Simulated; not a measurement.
# KI (Fm-3m): dielectric-dependent hybrid calculation, by script

The task is a dielectric-dependent hybrid calculation, for KI (Fm-3m).

Computed with an electronic-structure code through its Python package. The levels of theory stand in the script.

### Step 1. The system

It takes space group Fm-3m (No. 225, cubic). Conventional cell: a = 7.066 Å, b = 7.066 Å, c = 7.066 Å, α = 90.00°, β = 90.00°, γ = 90.00°. K (site symmetry m-3m) has 6 I at 3.53 Å as nearest neighbours. I (site symmetry m-3m) is surrounded by 6 K at 3.53 Å.

The script holds or builds the structure itself.

### Step 2. Script

File ki_ddh.py:

```python
# -*- coding: utf-8 -*-
"""Dielectric-dependent hybrid for KI."""

import dft as az
import numpy as np


def count_gap(report):
    # lowest empty less highest filled band, counting bands; zero where they overlap
    return max(report.get("gap_by_band_count_ev") or 0.0, 0.0)

system = (
    az.Lattice.fcc(7.06555)
    .space_group(225)
    .atom("K", (0.0, 0.0, 0.0))
    .atom("I", (0.5, 0.0, 0.0))
    .primitive()
)

setup = (
    system.calculation()
    .kpoints(4)
    .occupations("fixed")
    .band_table()  # levels at the mesh points
)
semilocal = setup.functional("pbesol").run(threads=1).report
hybrid = setup.functional(exchange="pbesol", correlation="pbesol", exact_fraction="inverse_dielectric").run(threads=1).report
alpha = hybrid["hybrid"]["exact_exchange_fraction"]
print(f"fraction of exact exchange {alpha:.4f}, so eps_inf = {1 / alpha:.2f}")
print(f"gap by band count: {count_gap(semilocal):.3f} eV semilocal, {count_gap(hybrid):.3f} eV hybrid")
```

### Step 3. Launch

Started as:

```sh
> python ki_ddh.py
```

Standard output:

```text
DeckWarning: basis.ecutwfc = 420 eV, auto-derived from the records' recommended cutoffs: set by K (normal level)
fraction of exact exchange 0.3434, so eps_inf = 2.91
gap by band count: 3.818 eV semilocal, 6.174 eV hybrid
```

(Warnings from the package without file and line.)

It took 37 s on 1 thread of Arm Neoverse V2, shared host; peak memory 1.2 GiB.

### Step 4. Run by run

From the records of these 2 runs:

```tsv
run	functional	hamiltonian.xc.exchange	hamiltonian.xc.correlation	energy (eV/atom)	gap on the mesh (eV)	SCF cycles	CPU time (s)
1	pbesol	not set	not set	-4475.6261	3.82	6	0.74
2	not set	pbesol	pbesol	-4499.0245	6.17	10	34
```

Totals hang on method, basis and potentials, so only like runs compare.

### Step 5. Summary of results

| quantity | value |
| --- | --- |
| runs compared | 2 |
| gap on the mesh | 3.82 (pbesol) to 6.17 eV (the functional composed in the script) |

What this shows: The fraction is 0.3434, one over a mean dielectric constant (a third of the trace) of 2.91. It opens the gap from 3.818 to 6.174 eV, by 2.36 eV. Levels are Kohn-Sham eigenvalues on this mesh, without spin-orbit coupling. The gaps are those of a coarse mesh; the run finds the dielectric constant of the semilocal functional on meshes of its own.
